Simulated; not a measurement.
# InSb₃: one atom moved over a plane, part 3 of 4

Aim: map the energy of InSb₃ (Pm-3m, No. 221; 8 atoms in the cell) over two coordinates, and find its wells, ridges and stiffness.

DFT LDA+D3(BJ), scalar-relativistic, plane waves, PAW. The steps go on from the part before.

## 5. Changing settings: occupations.method cold, ecutwfc left out

File input.yaml:

```yaml
crystal:
  lattice:
    - [4.6200675072, 0.0, 0.0]
    - [0.0, 4.6200675072, 0.0]
    - [0.0, 0.0, 4.6200675072]
  atoms:
    - { symbol: In, position: [0.0, 0.0, 0.0] }
    - { symbol: Sb, position: [0.5, 0.0, 0.5] }
    - { symbol: Sb, position: [0.0, 0.5, 0.5] }
    - { symbol: Sb, position: [0.5, 0.5, 0.0] }
kpoints:
  mp_grid: { grid: [10, 10, 10] }
hamiltonian:
  xc: lda
  pseudopotentials: { kind: paw, paw: { folder: soft_1 } }
  dispersion: d3bj
scf:
  occupations: { method: cold, width: 0.1 }
output:
  forces: true
  eigenvalues: true
  stress: true
```

Launch:

```bash
> dft run input.yaml --threads 4 --pin off --max-ram 8192MiB --backend cpu --events-out ev --progress --plain --runs-dir out
```

Standard output, cut to the lines that bear on the results:

```text
Warning: <dir> the record states the generating functional pbe (its physics header spells it `PBE`), which answers neither for hamiltonian.xc's functional nor for the lda family's — results may be inconsistent (PPs are generated against a specific XC)
[...]
Warning: the engine holds no damping parameters fitted to this dispersion correction and functional, so the run takes those fitted to pbe (hamiltonian.dispersion, under Limitations)
Warning: RAYON_NUM_THREADS=4 ignored (pool sized by the plan → 4); use --threads N
[...]
Pseudopotentials: kind: paw
Pseudopotential: In, paw, valence charge 13, recommended cutoff 420 eV (normal), <dir>
[...]
Free energy (F): -24466.196385 eV
[...]
E sigma→0 (E₀):  -24466.196828 eV
Entropy (-TS):   0.001330 eV (0.333 meV/atom)
Fermi energy:    12.502008 eV
[...]
--- Forces (eV/Å), atoms counted from 1 ---
  atom   1  In    -0.00000000    -0.00000000    -0.00000000
  atom   2  Sb     0.00000000    -0.00000000     0.00000000
  atom   3  Sb     0.00000000     0.00000000    -0.00000000
  atom   4  Sb     0.00000000     0.00000000    -0.00000000
[...]
--- Stress (GPa, compression-positive) ---
       -0.049929      -0.000000      -0.000000
       -0.000000      -0.049929       0.000000
        0.000000       0.000000      -0.049929
  P = ⅓ Tr σ = -0.0499 GPa (-0.499 kbar)
--- Band table (eV; the first three rows and the last of 56) ---
[...]
```

Wall time 1.3 s (4 threads of Intel Xeon 6975P-C (Granite Rapids), shared host); peak memory 0.52 GiB.

| run | ending | energy change | pressure (GPa) | gap (eV) | force (eV/Å) | cycles | time |
| --- | --- | --- | --- | --- | --- | --- | --- |
| step 4 | converged | 0 | 0.0 | 0.00 | 0.00 | - | 2.6 s |
| variant | converged | 0.0 meV/atom (σ→0) | 0.0 | 0.00 | 0.00 | 7 | 1.3 s |

Changing the smearing hardly moves the energy: 0.0 meV/atom.

## 6. The zero of the map: the relaxed cell repeated 2 times

File input.yaml:

```yaml
crystal:
  lattice:
    - [-4.6200675072, 4.6200675072, 0.0]
    - [0.0, 4.6200675072, -4.6200675072]
    - [-4.6200675072, 0.0, -4.6200675072]
  atoms:
    - { symbol: In, position: [0.5, 0.5, 0.5] }
    - { symbol: In, position: [0.0, 0.0, 0.0] }
    - { symbol: Sb, position: [0.5, 0.5, 0.0] }
    - { symbol: Sb, position: [0.0, 0.0, 0.5] }
    - { symbol: Sb, position: [0.0, 0.5, 0.0] }
    - { symbol: Sb, position: [0.5, 0.0, 0.5] }
    - { symbol: Sb, position: [0.5, 0.0, 0.0] }
    - { symbol: Sb, position: [0.0, 0.5, 0.5] }
basis:
  ecutwfc: 420
kpoints:
  mp_grid: { grid: [8, 8, 8] }
hamiltonian:
  xc: lda
  pseudopotentials: { kind: paw, paw: { folder: soft_1 } }
  dispersion: d3bj
scf:
  occupations: { method: gaussian, width: 0.15 }
output:
  forces: true
  stress: true
  eigenvalues: true
  write_density: true
  write_potential: true
  elf: true
  volumetric_format: npy
```

Launch:

```bash
> dft run input.yaml --threads 4 --pin off --max-ram 8192MiB --backend cpu --events-out ev --progress --plain --runs-dir out
```

Standard output:

```text
Warning: <dir> the record states the generating functional pbe (its physics header spells it `PBE`), which answers neither for hamiltonian.xc's functional nor for the lda family's — results may be inconsistent (PPs are generated against a specific XC)
Warning: <dir> the record states the generating functional pbe (its physics header spells it `PBE`), which answers neither for hamiltonian.xc's functional nor for the lda family's — results may be inconsistent (PPs are generated against a specific XC)
Warning: the engine holds no damping parameters fitted to this dispersion correction and functional, so the run takes those fitted to pbe (hamiltonian.dispersion, under Limitations)
Warning: RAYON_NUM_THREADS=4 ignored (pool sized by the plan → 4); use --threads N
[... 7 set-up lines as earlier in the session ...]
Crystal: 8 atoms, lattice volume = 197.231 Å³
Basis set: ecut = 420 eV, 3839 PW (Γ)
Bands: 70, of which v1, the nominal top of the filled ones, is band 58 counted from 1 (57 counted from 0)
Symmetry: 96 space group operations
Space group: Pm-3m (ITA 221), of the structure as read, at distance tolerance 5.8e-5 Å
k-points: 29 of 512
[... 10 set-up lines as earlier in the session ...]
SCF iter   1: F=—  HF=-48932.760573 eV  |F-HF|=—  |Δ(HF+E_count)|=         —  Δρ=1.40e-2  dr2=8.38e-1  ethr=3.10e-3  ⟨swp⟩=8.8  Hψ=8510  notcnv=0
preconditioner: auto → Kerker (q_TF=auto, 2.497 Å⁻¹)  [metal: Δε(μ)=0.027 eV  Ē_g=11.310 eV  σ=0.150 eV  W_gap=0.10  n_scr=58 (ndim 8)  ℏωp=19.8 eV  f_vac=0.000  D(μ)=3.04/eV (n_scr^D=14)]
SCF iter   2: F=—  HF=-48932.555967 eV  |F-HF|=—  |Δ(HF+E_count)|=   2.05e-1  Δρ=8.08e-3  dr2=3.37e-1  ethr=7.22e-4  ⟨swp⟩=1.3  Hψ=2365  notcnv=0  defer=34
SCF iter   3: F=—  HF=-48932.433392 eV  |F-HF|=—  |Δ(HF+E_count)|=   1.23e-1  Δρ=1.57e-3  dr2=1.65e-2  ethr=2.90e-4  ⟨swp⟩=2.0  Hψ=2649  notcnv=0  defer=34
SCF iter   4: F=—  HF=-48932.428671 eV  |F-HF|=—  |Δ(HF+E_count)|=   4.72e-3  Δρ=4.48e-4  dr2=6.87e-4  ethr=1.42e-5  ⟨swp⟩=2.1  Hψ=2764  notcnv=0  defer=34
SCF iter   5: F=—  HF=-48932.428503 eV  |F-HF|=—  |Δ(HF+E_count)|=   1.68e-4  Δρ=1.32e-4  dr2=5.47e-5  ethr=5.92e-7  ⟨swp⟩=2.0  Hψ=2663  notcnv=0  defer=34
SCF iter   6: F=—  HF=-48932.428539 eV  |F-HF|=—  |Δ(HF+E_count)|=   3.54e-5  Δρ=3.96e-5  dr2=3.98e-6  ethr=4.72e-8  ⟨swp⟩=2.0  Hψ=2838  notcnv=0  defer=98
SCF iter   7: F=-48932.428537 eV  HF=-48932.428537 eV  |F-HF|=5.94e-9  |Δ(HF+E_count)|=   2.00e-6  Δρ=4.98e-6  dr2=6.40e-8  ethr=8.62e-11  ⟨swp⟩=13.3  Hψ=15934  notcnv=0
SCF 1 converged in 7 iterations: F = -48932.428537 eV  dr2 = 6.40e-8
SCF converged after 7 iterations
Free energy (F): -48932.428537 eV
Harris-Foulkes:  -48932.428537 eV  (|F-HF|=5.94e-9)
Internal energy: -48932.400097 eV  (E = F + TS)
E sigma→0 (E₀):  -48932.414317 eV
Entropy (-TS):   -0.028439 eV (-3.555 meV/atom)
Fermi energy:    12.569075 eV
--- Per-component energies (eV) ---
  E_band       = -775.010059
  E_kinetic    = 1427.030136
  E_local      = -10127.443404  (includes V_loc(G=0)·N_el)
  E_nonlocal   = 3018.835260
  E_hartree    = 4168.532736
  E_xc         = -887.408644
  E_vxc        = -743.138257  (∫ρ·V_xc dr)
  E_paw        = -34492.849676  (= ΣΔE_a)
  E_vpaw       = -2687.367721  (= ΣTr[D̂ρ^β])
  E_aug_tail   = 0.000934  (compensation charges beyond the density's cutoff)
  E_ewald      = -12038.904304
  E_disp       = -4.115068  (pairwise vdW)
  E_core_change = 3.921934  (= ΣΔE_core)
  E_smearing   = -0.028439  (= −TS)
  E_closure    = -0.000000  (closes the sum)
  Σ components = -48932.428537   (vs F -48932.428537, Δ=0.00e0)
--- Forces (eV/Å), atoms counted from 1 ---
  atom   1  In    -0.00000000    -0.00000000     0.00000000
  atom   2  In    -0.00000000    -0.00000000    -0.00000000
  atom   3  Sb    -0.00000000    -0.00000000     0.00000000
  atom   4  Sb    -0.00000000    -0.00000000     0.00000000
  atom   5  Sb    -0.00000000    -0.00000000    -0.00000000
  atom   6  Sb    -0.00000000    -0.00000000     0.00000000
  atom   7  Sb    -0.00000000     0.00000000     0.00000000
  atom   8  Sb    -0.00000000     0.00000000    -0.00000000
  max |Σ_I F_I| component: 4.11e-28 eV/Å
--- Stress (GPa, compression-positive) ---
       -0.009184      -0.000000      -0.000000
       -0.000000      -0.009184       0.000000
       -0.000000      -0.000000      -0.009184
  P = ⅓ Tr σ = -0.0092 GPa (-0.092 kbar)
--- Band table (eV; the first three rows and the last of 29) ---
  k-point 0: bands = ["-16.6700", "-16.6700", "-16.6700", "-16.6562", "-16.6328", "-16.6328", "-16.6328", "-16.6236", "-16.6236", "-16.6236", "-16.6132", "-16.6024", "-16.6024", "-16.5734", "-16.5734", "-16.5734", "-16.5714", "-16.5714", "-16.5714", "-16.5674", "-16.5674", "-16.5612", "-16.5612", "-16.5214", "-16.5214", "-16.5214", "-16.5184", "-16.5149", "-16.5149", "-16.5149", "-2.0432", "-2.0432", "-2.0432", "-2.0117", "-2.0117", "-1.9825", "-1.9825", "-1.9825", "-1.9570", "-1.9570", "-0.5460", "3.2843", "3.2843", "3.2843", "5.0910", "5.0910", "6.2042", "6.9230", "6.9230", "6.9230", "7.4011", "7.7086", "7.7086", "7.7086", "8.8511", "13.0398", "13.0398", "13.0398", "14.3711", "14.3711", "14.3711", "16.5578", "16.5578", "16.6706", "16.6706", "16.6706", "17.6021", "17.6021", "17.9004", "17.9919"]
  k-point 1: bands = ["-16.6678", "-16.6667", "-16.6667", "-16.6537", "-16.6339", "-16.6302", "-16.6302", "-16.6230", "-16.6230", "-16.6195", "-16.6118", "-16.6011", "-16.6011", "-16.5748", "-16.5748", "-16.5729", "-16.5729", "-16.5710", "-16.5710", "-16.5684", "-16.5684", "-16.5618", "-16.5618", "-16.5249", "-16.5249", "-16.5213", "-16.5212", "-16.5181", "-16.5181", "-16.5162", "-2.0416", "-2.0401", "-2.0401", "-2.0098", "-2.0098", "-1.9845", "-1.9841", "-1.9841", "-1.9591", "-1.9591", "-0.4655", "2.9352", "3.2915", "3.2915", "4.8678", "4.8678", "6.3398", "6.6952", "7.0779", "7.0779", "7.3201", "8.0592", "8.0592", "8.1808", "9.3632", "12.6742", "12.6742", "13.1289", "13.7347", "14.3072", "14.3072", "16.0334", "16.0334", "16.4124", "16.5579", "16.5579", "17.8048", "17.8048", "18.0063", "18.5327"]
  k-point 2: bands = ["-16.6623", "-16.6580", "-16.6580", "-16.6459", "-16.6372", "-16.6279", "-16.6279", "-16.6171", "-16.6171", "-16.6081", "-16.6077", "-16.5974", "-16.5974", "-16.5842", "-16.5790", "-16.5721", "-16.5721", "-16.5709", "-16.5709", "-16.5702", "-16.5702", "-16.5634", "-16.5634", "-16.5343", "-16.5343", "-16.5325", "-16.5270", "-16.5270", "-16.5207", "-16.5172", "-2.0365", "-2.0318", "-2.0318", "-2.0043", "-2.0043", "-1.9910", "-1.9888", "-1.9888", "-1.9651", "-1.9651", "-0.2234", "2.2034", "3.3319", "3.3319", "4.4227", "4.4227", "6.1031", "6.7735", "7.3414", "7.5187", "7.5187", "8.8379", "8.8379", "9.5100", "10.1474", "11.8174", "11.8174", "12.7265", "13.3930", "14.4490", "14.4490", "14.7768", "14.7768", "15.7996", "16.3215", "16.3215", "17.1192", "17.1819", "18.0412", "18.0412"]
  k-point 28: bands = ["-16.6456", "-16.6456", "-16.6247", "-16.6247", "-16.6183", "-16.6183", "-16.6071", "-16.6071", "-16.5986", "-16.5986", "-16.5915", "-16.5915", "-16.5899", "-16.5899", "-16.5845", "-16.5845", "-16.5820", "-16.5820", "-16.5776", "-16.5776", "-16.5705", "-16.5705", "-16.5637", "-16.5637", "-16.5524", "-16.5524", "-16.5437", "-16.5437", "-16.5361", "-16.5361", "-2.0309", "-2.0309", "-2.0035", "-2.0035", "-1.9948", "-1.9948", "-1.9923", "-1.9923", "-1.9762", "-1.9762", "1.2552", "1.2552", "2.0383", "2.0383", "4.2457", "4.2457", "6.5576", "6.5576", "9.2577", "9.2577", "9.7654", "9.7654", "10.2128", "10.2128", "10.5727", "10.5727", "12.3807", "12.3807", "13.2806", "13.2806", "13.4965", "13.4965", "13.9664", "13.9664", "14.0964", "14.0964", "14.9598", "14.9598", "17.1249", "17.1249"]
```

It took 3.2 s on 4 threads of Intel Xeon 6975P-C (Granite Rapids), shared host; peak memory 0.8 GiB.

Density in a lattice plane of the grid's cell (edges 6.53 and 6.53 Å, at 0.000 of the third edge), which holds In and Sb.

Ten even steps from '0' (0.12 e/Å³) to '9' (15.07 e/Å³):
```
453100000013664100000013
122100000000122100000000
000000000000000000000000
000000000000000000000000
000000000000000000000000
000000000000000000000000
000000000000000000000000
100000000122100000000122
631000000147631000000146
973000000037973000000037
664100000013674100000013
122100000000122100000000
000000000000000000000000
000000000000000000000000
000000000000000000000000
000000000000000000000000
000000000000000000000000
100000000122100000000122
431000000146631000000135
752000000037973000000025
```
Columns run along the first of these edges and rows up along the second, over one cell in 24 and 20 even steps from the bottom left corner. Atoms in the plane (fractional): In at (0.00, 0.00), Sb at (1.00, 0.50), Sb at (0.50, 0.50), Sb at (0.50, 1.00).

ELF in the same plane.

Ten even steps from '0' (0.01) to '9' (0.46):
```
001455579962102699755551
323555457997534699854555
566655444799988899854455
555555555568999999765555
654445678887778887778887
985445799999986556799999
999755899888998645899888
579976899643579966898643
026997899620026997798620
213799799730103799799731
002689779962002699879962
534689866997534699867997
988899854689988899855799
999999765568999999754458
678887778887778887654445
555556799999986555555555
555445899888999744455666
355545899643579975455532
015555799620126997555410
002555699730203799655520
```
Columns run along the first of these edges and rows up along the second, over one cell in 24 and 20 even steps from the bottom left corner. Atoms in the plane (fractional): In at (0.00, 0.00), Sb at (1.00, 0.50), Sb at (0.50, 0.50), Sb at (0.50, 1.00).

Both are smooth fields of the valence electrons: close to the nuclei they are not physical.

Maxima of ELF outside the ion cores: 0.47 beside Sb, off the lines to its neighbours, 1.2 Å from Sb; 0.47 on the Sb–In line, 1.2 Å from Sb.

## 7. Setting up the map

Atoms count from 1 in the order of the input.

One atom moved over a plane, all else fixed.

- shift of Sb3 along [1 0 0]: 11 values from −1.370 to 1.370 Å
- shift of Sb3 along [0 0 1]: 11 values from −1.370 to 1.370 Å

Nothing else is relaxed (all other atoms fixed). Energies count from the relaxed crystal. Points are written as (first, second).

Of the runs on the grid, 8 are shown in the steps below; the others differ only in the two coordinates.

## 8. The run at (−1.370 Å, −0.274 Å)

input.yaml, as its differences from that of step 6:

```diff
@@ -8,3 +8,3 @@
     - { symbol: In, position: [0.0, 0.0, 0.0] }
-    - { symbol: Sb, position: [0.5, 0.5, 0.0] }
+    - { symbol: Sb, position: [0.6186129854, 0.3813870146, 0.1779194782] }
     - { symbol: Sb, position: [0.0, 0.0, 0.5] }
@@ -28,5 +28 @@
   eigenvalues: true
-  write_density: true
-  write_potential: true
-  elf: true
-  volumetric_format: npy
```

Launch:

```bash
> dft run input.yaml --threads 4 --pin off --max-ram 8192MiB --backend cpu --events-out ev --progress --plain --runs-dir out
```

Standard output, cut to the lines that bear on the results:

```text
Warning: <dir> the record states the generating functional pbe (its physics header spells it `PBE`), which answers neither for hamiltonian.xc's functional nor for the lda family's — results may be inconsistent (PPs are generated against a specific XC)
[...]
Warning: the engine holds no damping parameters fitted to this dispersion correction and functional, so the run takes those fitted to pbe (hamiltonian.dispersion, under Limitations)
Warning: RAYON_NUM_THREADS=4 ignored (pool sized by the plan → 4); use --threads N
[...]
[... 2 set-up lines as earlier in the session ...]
[...]
--- Forces (eV/Å), atoms counted from 1 ---
  atom   1  In    -4.06518554     0.00000000    -8.87583493
  atom   2  In    -0.57720381     0.00000000     1.71307733
  atom   3  Sb     7.67350151     0.00000000     5.98764367
  atom   4  Sb    -0.93942147     0.00000000     0.19236700
  atom   5  Sb    -1.62530359     4.19303596     0.53668019
  atom   6  Sb    -1.62530359    -4.19303596     0.53668019
  atom   7  Sb     0.57945510     0.23434565    -0.04532035
  atom   8  Sb     0.57945510    -0.23434565    -0.04532035
[...]
--- Stress (GPa, compression-positive) ---
        4.385589       0.000000       4.152912
        0.000000      14.636300       0.000000
        4.152913       0.000000      17.018090
  P = ⅓ Tr σ = 12.0133 GPa (120.133 kbar)
--- Band table (eV; the first three rows and the last of 150) ---
[...]
```

Wall time 21 s (4 threads of Intel Xeon 6975P-C (Granite Rapids), shared host); peak memory 1.6 GiB.

That is 4.26 eV from the zero.

## 9. The run at (−0.274 Å, −0.274 Å)

input.yaml, as its differences from that of step 8:

```diff
@@ -8,3 +8,3 @@
     - { symbol: In, position: [0.0, 0.0, 0.0] }
-    - { symbol: Sb, position: [0.6186129854, 0.3813870146, 0.1779194782] }
+    - { symbol: Sb, position: [0.5, 0.5, 0.0593064927] }
     - { symbol: Sb, position: [0.0, 0.0, 0.5] }
@@ -28 +28,5 @@
   eigenvalues: true
+  write_density: true
+  write_potential: true
+  elf: true
+  volumetric_format: npy
```

Launch:

```bash
> dft run input.yaml --threads 4 --pin off --max-ram 8192MiB --backend cpu --events-out ev --progress --plain --runs-dir out
```

Standard output, cut to the lines that bear on the results:

```text
Warning: <dir> the record states the generating functional pbe (its physics header spells it `PBE`), which answers neither for hamiltonian.xc's functional nor for the lda family's — results may be inconsistent (PPs are generated against a specific XC)
[...]
Warning: the engine holds no damping parameters fitted to this dispersion correction and functional, so the run takes those fitted to pbe (hamiltonian.dispersion, under Limitations)
Warning: RAYON_NUM_THREADS=4 ignored (pool sized by the plan → 4); use --threads N
[...]
[... 2 set-up lines as earlier in the session ...]
[...]
--- Forces (eV/Å), atoms counted from 1 ---
  atom   1  In    -0.67708494     0.00000000    -0.67708494
  atom   2  In     0.08131463     0.00000000     0.08131463
  atom   3  Sb     0.64194238     0.00000000     0.64194238
  atom   4  Sb    -0.06473584     0.00000000    -0.06473584
  atom   5  Sb    -0.16531514     0.21436367     0.17459263
  atom   6  Sb    -0.16531514    -0.21436367     0.17459263
  atom   7  Sb     0.17459263     0.21436367    -0.16531514
  atom   8  Sb     0.17459263    -0.21436367    -0.16531514
[...]
--- Stress (GPa, compression-positive) ---
        0.819282       0.000000       0.335364
       -0.000000       0.668261       0.000000
        0.335364       0.000000       0.819282
  P = ⅓ Tr σ = 0.7689 GPa (7.689 kbar)
--- Band table (eV; the first three rows and the last of 95) ---
[...]
```

Run time: 15 s. Hardware: 4 threads of Intel Xeon 6975P-C (Granite Rapids), shared host; peak memory 1.2 GiB.

Axes a, b and c in the maps are those of this run's conventional cell (a, b, c = 6.534, 9.240, 6.534 Å).

Density in a lattice plane of the grid's cell (edges 6.53 and 6.53 Å, at 0.000 of the third edge), which holds In and Sb.

Ten even steps from '0' (0.05 e/Å³) to '9' (15.08 e/Å³):
```
432000000001110000000023
110000000000000000000001
000000000000000000000000
000000000000000000000000
000000000000000000000000
000000000000000000000000
000000000000000000000000
210000000001110000000001
652000000023432000000025
973000000025752000000037
652000000023432000000025
210000000001110000000001
000000000000000000000000
000000000000000000000000
000000000000000000000000
000000000000000000000000
000000000001210000000000
110000000025752000000001
432000000037973000000023
752000000014541000000025
```
Columns run along the first of these edges and rows up along the second, over one cell in 24 and 20 even steps from the bottom left corner. Atoms in the plane (fractional): In at (0.50, 0.50), In at (0.00, 0.00), Sb at (0.50, 0.06), Sb at (0.00, 0.50).

ELF in the same plane.

Values, 12 rows by 12 columns:
```
0.11 0.25 0.25 0.19 0.44 0.50 0.45 0.50 0.44 0.19 0.25 0.25
0.26 0.25 0.20 0.10 0.16 0.35 0.42 0.35 0.16 0.10 0.20 0.25
0.29 0.25 0.14 0.07 0.09 0.14 0.17 0.14 0.09 0.07 0.14 0.25
0.45 0.46 0.33 0.14 0.21 0.26 0.28 0.26 0.21 0.14 0.33 0.46
0.16 0.33 0.46 0.24 0.25 0.25 0.11 0.25 0.25 0.24 0.46 0.33
0.14 0.16 0.45 0.28 0.26 0.11 0.01 0.11 0.26 0.28 0.45 0.16
0.16 0.33 0.46 0.23 0.23 0.25 0.11 0.25 0.23 0.23 0.46 0.33
0.45 0.45 0.32 0.12 0.20 0.26 0.27 0.26 0.20 0.12 0.32 0.45
0.28 0.23 0.12 0.09 0.24 0.43 0.46 0.43 0.24 0.09 0.12 0.23
0.26 0.25 0.18 0.17 0.41 0.37 0.26 0.37 0.41 0.17 0.18 0.25
0.11 0.25 0.24 0.26 0.44 0.18 0.08 0.18 0.44 0.26 0.24 0.25
0.04 0.11 0.26 0.25 0.47 0.26 0.06 0.26 0.47 0.25 0.26 0.11
```
Columns run along the first of these edges and rows up along the second, over one cell in 12 and 12 even steps from the bottom left corner. Atoms in the plane (fractional): In at (0.50, 0.50), In at (0.00, 0.00), Sb at (0.50, 0.06), Sb at (0.00, 0.50).

Both are smooth fields of the valence electrons: close to the nuclei they are not physical.

Maxima of ELF outside the ion cores: 0.54 beside Sb, off the lines to its neighbours, 1.2 Å from Sb; 0.48 on the Sb–In line, 1.2 Å from Sb; 0.47 on the Sb–Sb line, 1.2 Å from Sb.

On the map this point reads 0.15 eV.

## 10. Point (−0.822 Å, −0.822 Å)

input.yaml, as its differences from that of step 9:

```diff
@@ -8,3 +8,3 @@
     - { symbol: In, position: [0.0, 0.0, 0.0] }
-    - { symbol: Sb, position: [0.5, 0.5, 0.0593064927] }
+    - { symbol: Sb, position: [0.5, 0.5, 0.1779194782] }
     - { symbol: Sb, position: [0.0, 0.0, 0.5] }
@@ -28,5 +28 @@
   eigenvalues: true
-  write_density: true
-  write_potential: true
-  elf: true
-  volumetric_format: npy
```

Launch:

```bash
> dft run input.yaml --threads 4 --pin off --max-ram 8192MiB --backend cpu --events-out ev --progress --plain --runs-dir out
```

Standard output, cut to the lines that bear on the results:

```text
[...]
SCF converged after 9 iterations
Free energy (F): -48928.223028 eV
[...]
E sigma→0 (E₀):  -48928.201540 eV
Entropy (-TS):   -0.042976 eV (-5.372 meV/atom)
Fermi energy:    12.523404 eV
[...]
--- Forces (eV/Å), atoms counted from 1 ---
  atom   1  In   -11.04690966     0.00000000   -11.04690966
  atom   2  In     0.12754330     0.00000000     0.12754330
  atom   3  Sb    10.79896758     0.00000000    10.79896758
[...]
  atom   5  Sb    -0.49737656     1.03182996     0.60442765
  atom   6  Sb    -0.49737656    -1.03182996     0.60442765
  atom   7  Sb     0.60442765     1.03182996    -0.49737656
  atom   8  Sb     0.60442765    -1.03182996    -0.49737656
[...]
--- Stress (GPa, compression-positive) ---
       13.799229       0.000000      10.069623
        0.000000       4.763074       0.000000
       10.069623       0.000000      13.799229
  P = ⅓ Tr σ = 10.7872 GPa (107.872 kbar)
--- Band table (eV; the first three rows and the last of 95) ---
[...]
```

It took 13 s on 4 threads of Intel Xeon 6975P-C (Granite Rapids), shared host; peak memory 1.2 GiB.

On the map this point reads 4.21 eV.

(Part 3 of 4 ends here.)
